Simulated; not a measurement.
# F on a Hf(100) slab cut from the Fm-3m phase: a line through an energy map, part 2 of 2

Aim: follow the energy of F on a Hf(100) slab cut from the Fm-3m phase (3 atoms of substrate and one adsorbate in a 1 × 1 cell) along one coordinate, position of F4 along the first surface vector, from above Hf3, with the other held at position of F4 along the second surface vector, from above Hf3 = 0.500.

DFT r2SCAN, scalar-relativistic, plane waves, PAW. Earlier steps stand in the parts before.

## 6. Point (3/8, 4/8) of the map's two axes

input.yaml reads:

```yaml
crystal:
  lattice:
    - [3.167347716, 0.0, 0.0]
    - [0.0, 3.167347716, 0.0]
    - [0.0, 0.0, 19.6157685857]
  atoms:
    - { symbol: Hf, position: [0.5, 0.5, 0.2039175769] }
    - { symbol: Hf, position: [0.0, 0.0, 0.3087348702] }
    - { symbol: Hf, position: [0.5, 0.5, 0.4137369663] }
    - { symbol: F, position: [0.875, 1.0, 0.4686859226] }
basis:
  ecutwfc: 500
kpoints:
  mp_grid: { grid: [8, 8, 1] }
hamiltonian:
  xc: r2scan
scf:
  occupations: { method: gaussian, width: 0.1 }
output:
  forces: true
  eigenvalues: true
  write_density: true
  write_potential: true
  elf: true
  volumetric_format: npy
relax:
  adjacent_minimum: "off"
  f_tol: 0.025
  max_steps: 16
  constraints: [{ sites: [0, 1, 2] }, { sites: [3], fix: xy }]
efield:
  axis: 3
  dipole_correction: true
  ramp_width: 0.04
```

Launch:

```console
> dft run input.yaml --threads 1 --pin off --max-ram 3072MiB --backend cpu --events-out ev --progress --plain --runs-dir out
```

Standard output, cut to the lines that bear on the results:

```text
Warning: RAYON_NUM_THREADS=1 ignored (pool sized by the plan → 1); use --threads N
[...]
Pseudopotentials: kind: paw
Pseudopotential: Hf, paw, valence charge 26, recommended cutoff 500 eV (meta_gga), Hf.paw
Pseudopotential: F, paw, valence charge 7, recommended cutoff 500 eV (meta_gga), F.paw
Functional definition: r2SCAN
[...]
Crystal: 4 atoms, lattice volume = 196.787 Å³
Basis set: ecut = 500 eV, 4939 PW (Γ), exchange–correlation on 96×96×576 points (64 copies of the dense FFT grid, shifted against one another)
Bands: 51, of which v1, the nominal top of the filled ones, is band 43 counted from 1 (42 counted from 0)
Symmetry: 2 space group operations
Space group: Pm (ITA 6), of the structure as read, at distance tolerance 5.8e-5 Å
k-points: 25 of 64 (time reversal used)
[...]
SCF iter   1: F=—  HF=-48008.398627 eV  |F-HF|=—  |Δ(HF+E_count)|=         —  Δρ=8.83e-3  dr2=8.88e-1  dr2_τ=9.75e-2  ethr=1.77e-3  p=0.078 e·Å  D=7.14e-2 V/Å  ΔV_dip=-1.40 eV  dr2_dipole=4.91e-2  V_vac-E_F(+/−)=2.82/4.22 eV  ⟨swp⟩=5.8  Hψ=4208  notcnv=0
[...]
WARN: The output density's exchange-correlation potential varies sharply where the density is thin. Do not read a vacuum level from v_tot or v_xc, or from such a field of the output density. On a cell that repeats whose density bears no net charge and no dipole along the vacuum's axis use [...]
SCF converged after 2 iterations
Free energy (F): -48008.465268 eV
[...]
E sigma→0 (E₀):  -48008.446622 eV
Entropy (-TS):   -0.037293 eV (-9.323 meV/atom)
Fermi energy:    4.877416 eV
Dipole field:    D = -0.002491 V/Å  (p = -0.002709 e·Å, saw-weighted, corrected)
Work function:   Φ+ = 3.7003 eV   Φ− = 3.6514 eV
Levels:          The Fermi level and band energies are counted from a zero that moves with the ramp; work functions are not
[...]
--- Forces (eV/Å), atoms counted from 1 ---
  atom   1  Hf    -0.00115682     0.00000000     0.01900744
  atom   2  Hf    -0.02594502     0.00000000    -0.96296966
  atom   3  Hf     0.37545953     0.00000000     0.92131168
  atom   4  F     -0.34837672     0.00000000     0.02269809
[...]
--- Band table (eV; the first three rows and the last of 25) ---
[...]
--- Relaxed structure (4 steps of the walk, 4 accepted, 0 SCFs on fresh bases) ---
  F+E_penalty+E_count = -48008.46526835 eV   max|allowed force component| = 2.271e-2 eV/Å
  atoms:
    - { symbol: Hf, position: [0.5, 0.5, 0.20391757690000004] }
    - { symbol: Hf, position: [0.0, 0.0, 0.30873487020000007] }
    - { symbol: Hf, position: [0.5, 0.5, 0.41373696630000006] }
    - { symbol: F, position: [0.8749999999999999, 1.0, 0.4774125866042574] }
```

It took 4.5 min on 1 thread of Arm Neoverse V1, shared host; peak memory 0.88 GiB.

The steps of the relaxation:

| step | E - E(step 1) (eV/cell) | largest force component (eV/Å) |
| --- | --- | --- |
| 1 | 0.0000 | 1.0572 |
| 2 | -0.0920 | 0.1260 |
| 3 | -0.0932 | 0.0226 |
| 4 | -0.0932 | 0.0227 |

Step 1 is the start.

This gives work function 3.70 eV (top face), 3.65 eV (bottom face).

Density in a lattice plane of the grid's cell (edges 3.17 and 19.62 Å, at 0.000 of the third edge), which holds Hf and F.

Values in e/Å³, 12 rows by 6 columns:
```
 0.00  0.00  0.00  0.00  0.00  0.00
 0.00  0.00  0.00  0.00  0.00  0.00
 0.00  0.00  0.00  0.00  0.00  0.00
 0.00  0.00  0.00  0.00  0.00  0.00
 0.00  0.00  0.00  0.00  0.00  0.00
 2.22  0.22  0.03  0.07  0.74  4.59
 0.14  0.12  0.17  0.21  0.18  0.17
12.98  4.21  0.37  0.21  0.37  4.21
 0.35  0.26  0.23  0.25  0.23  0.26
 0.09  0.10  0.11  0.11  0.11  0.10
 0.01  0.01  0.01  0.01  0.01  0.01
 0.00  0.00  0.00  0.00  0.00  0.00
```
Columns run along the first of these edges and rows up along the second, over one cell in 6 and 12 even steps from the bottom left corner. Atoms in the plane (fractional): Hf at (0.00, 0.31), F at (0.87, 0.48).

ELF in the same plane.

Values, 12 rows by 6 columns:
```
0.00 0.00 0.00 0.00 0.00 0.00
0.00 0.00 0.00 0.00 0.00 0.00
0.00 0.00 0.00 0.00 0.00 0.00
0.00 0.00 0.00 0.00 0.00 0.00
0.02 0.00 0.00 0.00 0.01 0.02
0.82 0.51 0.02 0.17 0.73 0.80
0.10 0.18 0.43 0.39 0.18 0.13
0.83 0.69 0.18 0.45 0.18 0.69
0.14 0.18 0.54 0.78 0.54 0.18
0.77 0.65 0.41 0.30 0.42 0.65
0.37 0.30 0.17 0.13 0.18 0.30
0.01 0.01 0.00 0.00 0.00 0.01
```
Columns run along the first of these edges and rows up along the second, over one cell in 6 and 12 even steps from the bottom left corner. Atoms in the plane (fractional): Hf at (0.00, 0.31), F at (0.87, 0.48).

Both are smooth fields of the valence electrons: close to the nuclei they are not physical.

Outside the cores ELF peaks at 0.86 between the atoms, 1.8 Å from Hf; 0.83 in the shell around F, 0.5 Å from F.

## 7. Point (4/8, 4/8) of the map's two axes

Changes to input.yaml since step 6:

```diff
@@ -9,3 +9,3 @@
     - { symbol: Hf, position: [0.5, 0.5, 0.4137369663] }
-    - { symbol: F, position: [0.875, 1.0, 0.4686859226] }
+    - { symbol: F, position: [1.0, 1.0, 0.4380982861] }
 basis:
@@ -21,6 +21,2 @@
   eigenvalues: true
-  write_density: true
-  write_potential: true
-  elf: true
-  volumetric_format: npy
 relax:
```

Launch:

```console
> dft run input.yaml --threads 1 --pin off --max-ram 3072MiB --backend cpu --events-out ev --progress --plain --runs-dir out
```

Standard output, cut to the lines that bear on the results:

```text
Warning: RAYON_NUM_THREADS=1 ignored (pool sized by the plan → 1); use --threads N
[...]
[... 4 set-up lines as earlier in the session ...]
[...]
Crystal: 4 atoms, lattice volume = 196.787 Å³
Basis set: ecut = 500 eV, 4939 PW (Γ), exchange–correlation on 96×96×576 points (64 copies of the dense FFT grid, shifted against one another)
Bands: 51, of which v1, the nominal top of the filled ones, is band 43 counted from 1 (42 counted from 0)
Symmetry: 8 space group operations
Space group: P4mm (ITA 99), of the structure as read, at distance tolerance 5.8e-5 Å
k-points: 15 of 64
[...]
Entropy (-TS):   -0.033749 eV (-8.437 meV/atom)
Fermi energy:    5.038305 eV
Dipole field:    D = 0.018789 V/Å  (p = 0.020434 e·Å, saw-weighted, corrected)
Work function:   Φ+ = 3.2629 eV   Φ− = 3.6315 eV
Levels:          The Fermi level and band energies are counted from a zero that moves with the ramp; work functions are not
[...]
--- Forces (eV/Å), atoms counted from 1 ---
  atom   1  Hf    -0.00000000     0.00000000     0.06422627
  atom   2  Hf     0.00000000     0.00000000    -1.02701124
  atom   3  Hf     0.00000000     0.00000000     0.96260700
  atom   4  F      0.00000000     0.00000000     0.00017882
[...]
--- Band table (eV; the first three rows and the last of 15) ---
[...]
--- Relaxed structure (6 steps of the walk, 6 accepted, 0 SCFs on fresh bases) ---
  F+E_penalty+E_count = -48008.40369499 eV   max|allowed force component| = 1.672e-4 eV/Å
  atoms:
    - { symbol: Hf, position: [0.5, 0.5, 0.20391757690000004] }
    - { symbol: Hf, position: [0.0, 0.0, 0.30873487020000007] }
    - { symbol: Hf, position: [0.5, 0.5, 0.41373696630000006] }
    - { symbol: F, position: [1.0, 1.0, 0.4738666973891306] }
```

It took 3.3 min on 1 thread of Arm Neoverse V1, shared host; peak memory 0.74 GiB.

The steps of the relaxation:

```
step  energy from step 1 (eV/cell)  largest force component (eV/Å)
   1                        0.0000                          1.5495
   2                       -0.2918                          1.4913
   3                       -0.5653                          1.2334
   4                       -0.7429                          0.5256
   5                       -0.7752                          0.0007
   6                       -0.7752                          0.0002
```

Step 1 is the start.

This gives work function 3.26 eV (top face), 3.63 eV (bottom face); dipole along +c 0.020 e·Å per cell.

## 8. Changed: occupations.method fermi_dirac, occupations.width 0.3, n_extra_bands 32

input.yaml reads:

```yaml
crystal:
  lattice:
    - [3.167347716, 0.0, 0.0]
    - [0.0, 3.167347716, 0.0]
    - [0.0, 0.0, 19.6157685857]
  atoms:
    - { symbol: Hf, position: [0.5, 0.5, 0.2039175769] }
    - { symbol: Hf, position: [0.0, 0.0, 0.3087348702] }
    - { symbol: Hf, position: [0.5, 0.5, 0.4137369663] }
    - { symbol: F, position: [1.0, 1.0, 0.4738666974] }
basis:
  ecutwfc: 500
kpoints:
  mp_grid: { grid: [8, 8, 1] }
hamiltonian:
  xc: r2scan
scf:
  occupations: { method: fermi_dirac, width: 0.3 }
  n_extra_bands: 32
output:
  forces: true
  eigenvalues: true
efield:
  axis: 3
  dipole_correction: true
  ramp_width: 0.04
```

Launch:

```console
> dft run input.yaml --threads 1 --pin off --max-ram 3072MiB --backend cpu --events-out ev --progress --plain --runs-dir out
```

Standard output, cut to the lines that bear on the results:

```text
Warning: RAYON_NUM_THREADS=1 ignored (pool sized by the plan → 1); use --threads N
scf.n_extra_bands = 32 over 43 filled bands (N_el = 85.0): the run solves 75 bands
[...]
[... 4 set-up lines as earlier in the session ...]
[...]
Crystal: 4 atoms, lattice volume = 196.787 Å³
Basis set: ecut = 500 eV, 4939 PW (Γ), exchange–correlation on 96×96×576 points (64 copies of the dense FFT grid, shifted against one another)
Bands: 75, of which v1, the nominal top of the filled ones, is band 43 counted from 1 (42 counted from 0)
[... 2 set-up lines as earlier in the session ...]
k-points: 15 of 64
[...]
SCF iter  10: F=-48008.905167 eV  HF=-48008.905167 eV  |F-HF|=5.70e-9  |Δ(HF+E_count)|=   1.63e-7  Δρ=2.62e-6  dr2=2.10e-8  dr2_τ=1.56e-9  ethr=1.18e-10  p=0.036 e·Å  D=3.29e-2 V/Å  ΔV_dip=-0.65 eV  dr2_dipole=4.70e-9  V_vac-E_F(+/−)=3.39/4.03 eV  ⟨swp⟩=16.6  Hψ=7086  notcnv=0
[...]
SCF converged after 10 iterations
Free energy (F): -48008.905167 eV
[...]
E sigma→0 (E₀):  -48008.447789 eV
Entropy (-TS):   -0.914754 eV (-228.689 meV/atom)
Fermi energy:    4.920560 eV
Dipole field:    D = 0.032837 V/Å  (p = 0.035711 e·Å, saw-weighted, corrected)
Work function:   Φ+ = 3.3874 eV   Φ− = 4.0315 eV
Levels:          The Fermi level and band energies are counted from a zero that moves with the ramp; work functions are not
[...]
--- Forces (eV/Å), atoms counted from 1 ---
  atom   1  Hf     0.00000000     0.00000000    -0.09901272
  atom   2  Hf     0.00000000     0.00000000    -0.92078570
  atom   3  Hf    -0.00000000     0.00000000     0.93556052
  atom   4  F      0.00000000     0.00000000     0.08405943
[...]
--- Band table (eV; the first three rows and the last of 15) ---
[...]
```

Wall time 40 s (1 thread of Arm Neoverse V1, shared host); peak memory 0.75 GiB.

| run | ending | energy change | gap (eV) | force (eV/Å) | cycles | time |
| --- | --- | --- | --- | --- | --- | --- |
| step 7 | converged | 0 | 0.00 | 1.03 | - | 3.3 min |
| variant | converged | -15.2 meV/atom (σ→0) | 0.00 | 0.94 | 10 | 40 s |

Changing the smearing and band count moves the energy by -15.2 meV/atom (σ→0 values), and the largest force goes from 1.03 to 0.94 eV/Å. These settings are too coarse to quote as the system's properties.

## 9. What came out

The summary covers parts 1 to 2.

| position of F4 along the first surface vector, from above Hf3 | step | energy (eV) | slope (eV per unit fraction) | height above the surface (Å) | work function of the top face (eV) | dipole moment (e·Å) |
| --- | --- | --- | --- | --- | --- | --- |
| 0.000 | 3 | 0.000 | 0.00 | 1.45 | 4.86 | −0.065 |
| 0.125 | 4 | 0.094 | 1.47 | 1.43 | 4.80 | −0.062 |
| 0.250 | 5 | 0.336 | 2.15 | 1.36 | 4.43 | −0.042 |
| 0.375 | 6 | 0.556 | 1.10 | 1.25 | 3.70 | −0.003 |
| 0.500 | 7 | 0.617 | 0.00 | 1.18 | 3.26 | 0.020 |
| 0.625 | – | 0.556 | −1.10 | 1.25 | 3.70 | −0.003 |
| 0.750 | – | 0.336 | −2.15 | 1.36 | 4.43 | −0.042 |
| 0.875 | – | 0.094 | −1.47 | 1.43 | 4.80 | −0.062 |

Energies count from the lowest point of the line. Rows without a step come from runs not printed here or follow by symmetry. Slopes come from the forces (and the stress, where the cell changes), not from differences of energies.

| run | outcome |
| --- | --- |
| step 8, run with occupations.method fermi_dirac, occupations.width 0.3, n_extra_bands 32 (against step 7) | -15.2 meV/atom; the largest force goes from 1.03 to 0.94 eV/Å |

**Reading.** The lowest point of the line is at 0.000. The highest point computed, at 0.500, lies 0.617 eV above the lowest. This is one cut through a surface in two coordinates; it holds the lowest point sampled, which need not be a minimum. The runs treat Hf without spin-orbit coupling. The final runs have no spin polarisation, so no magnetic state was tried and one may lie lower.
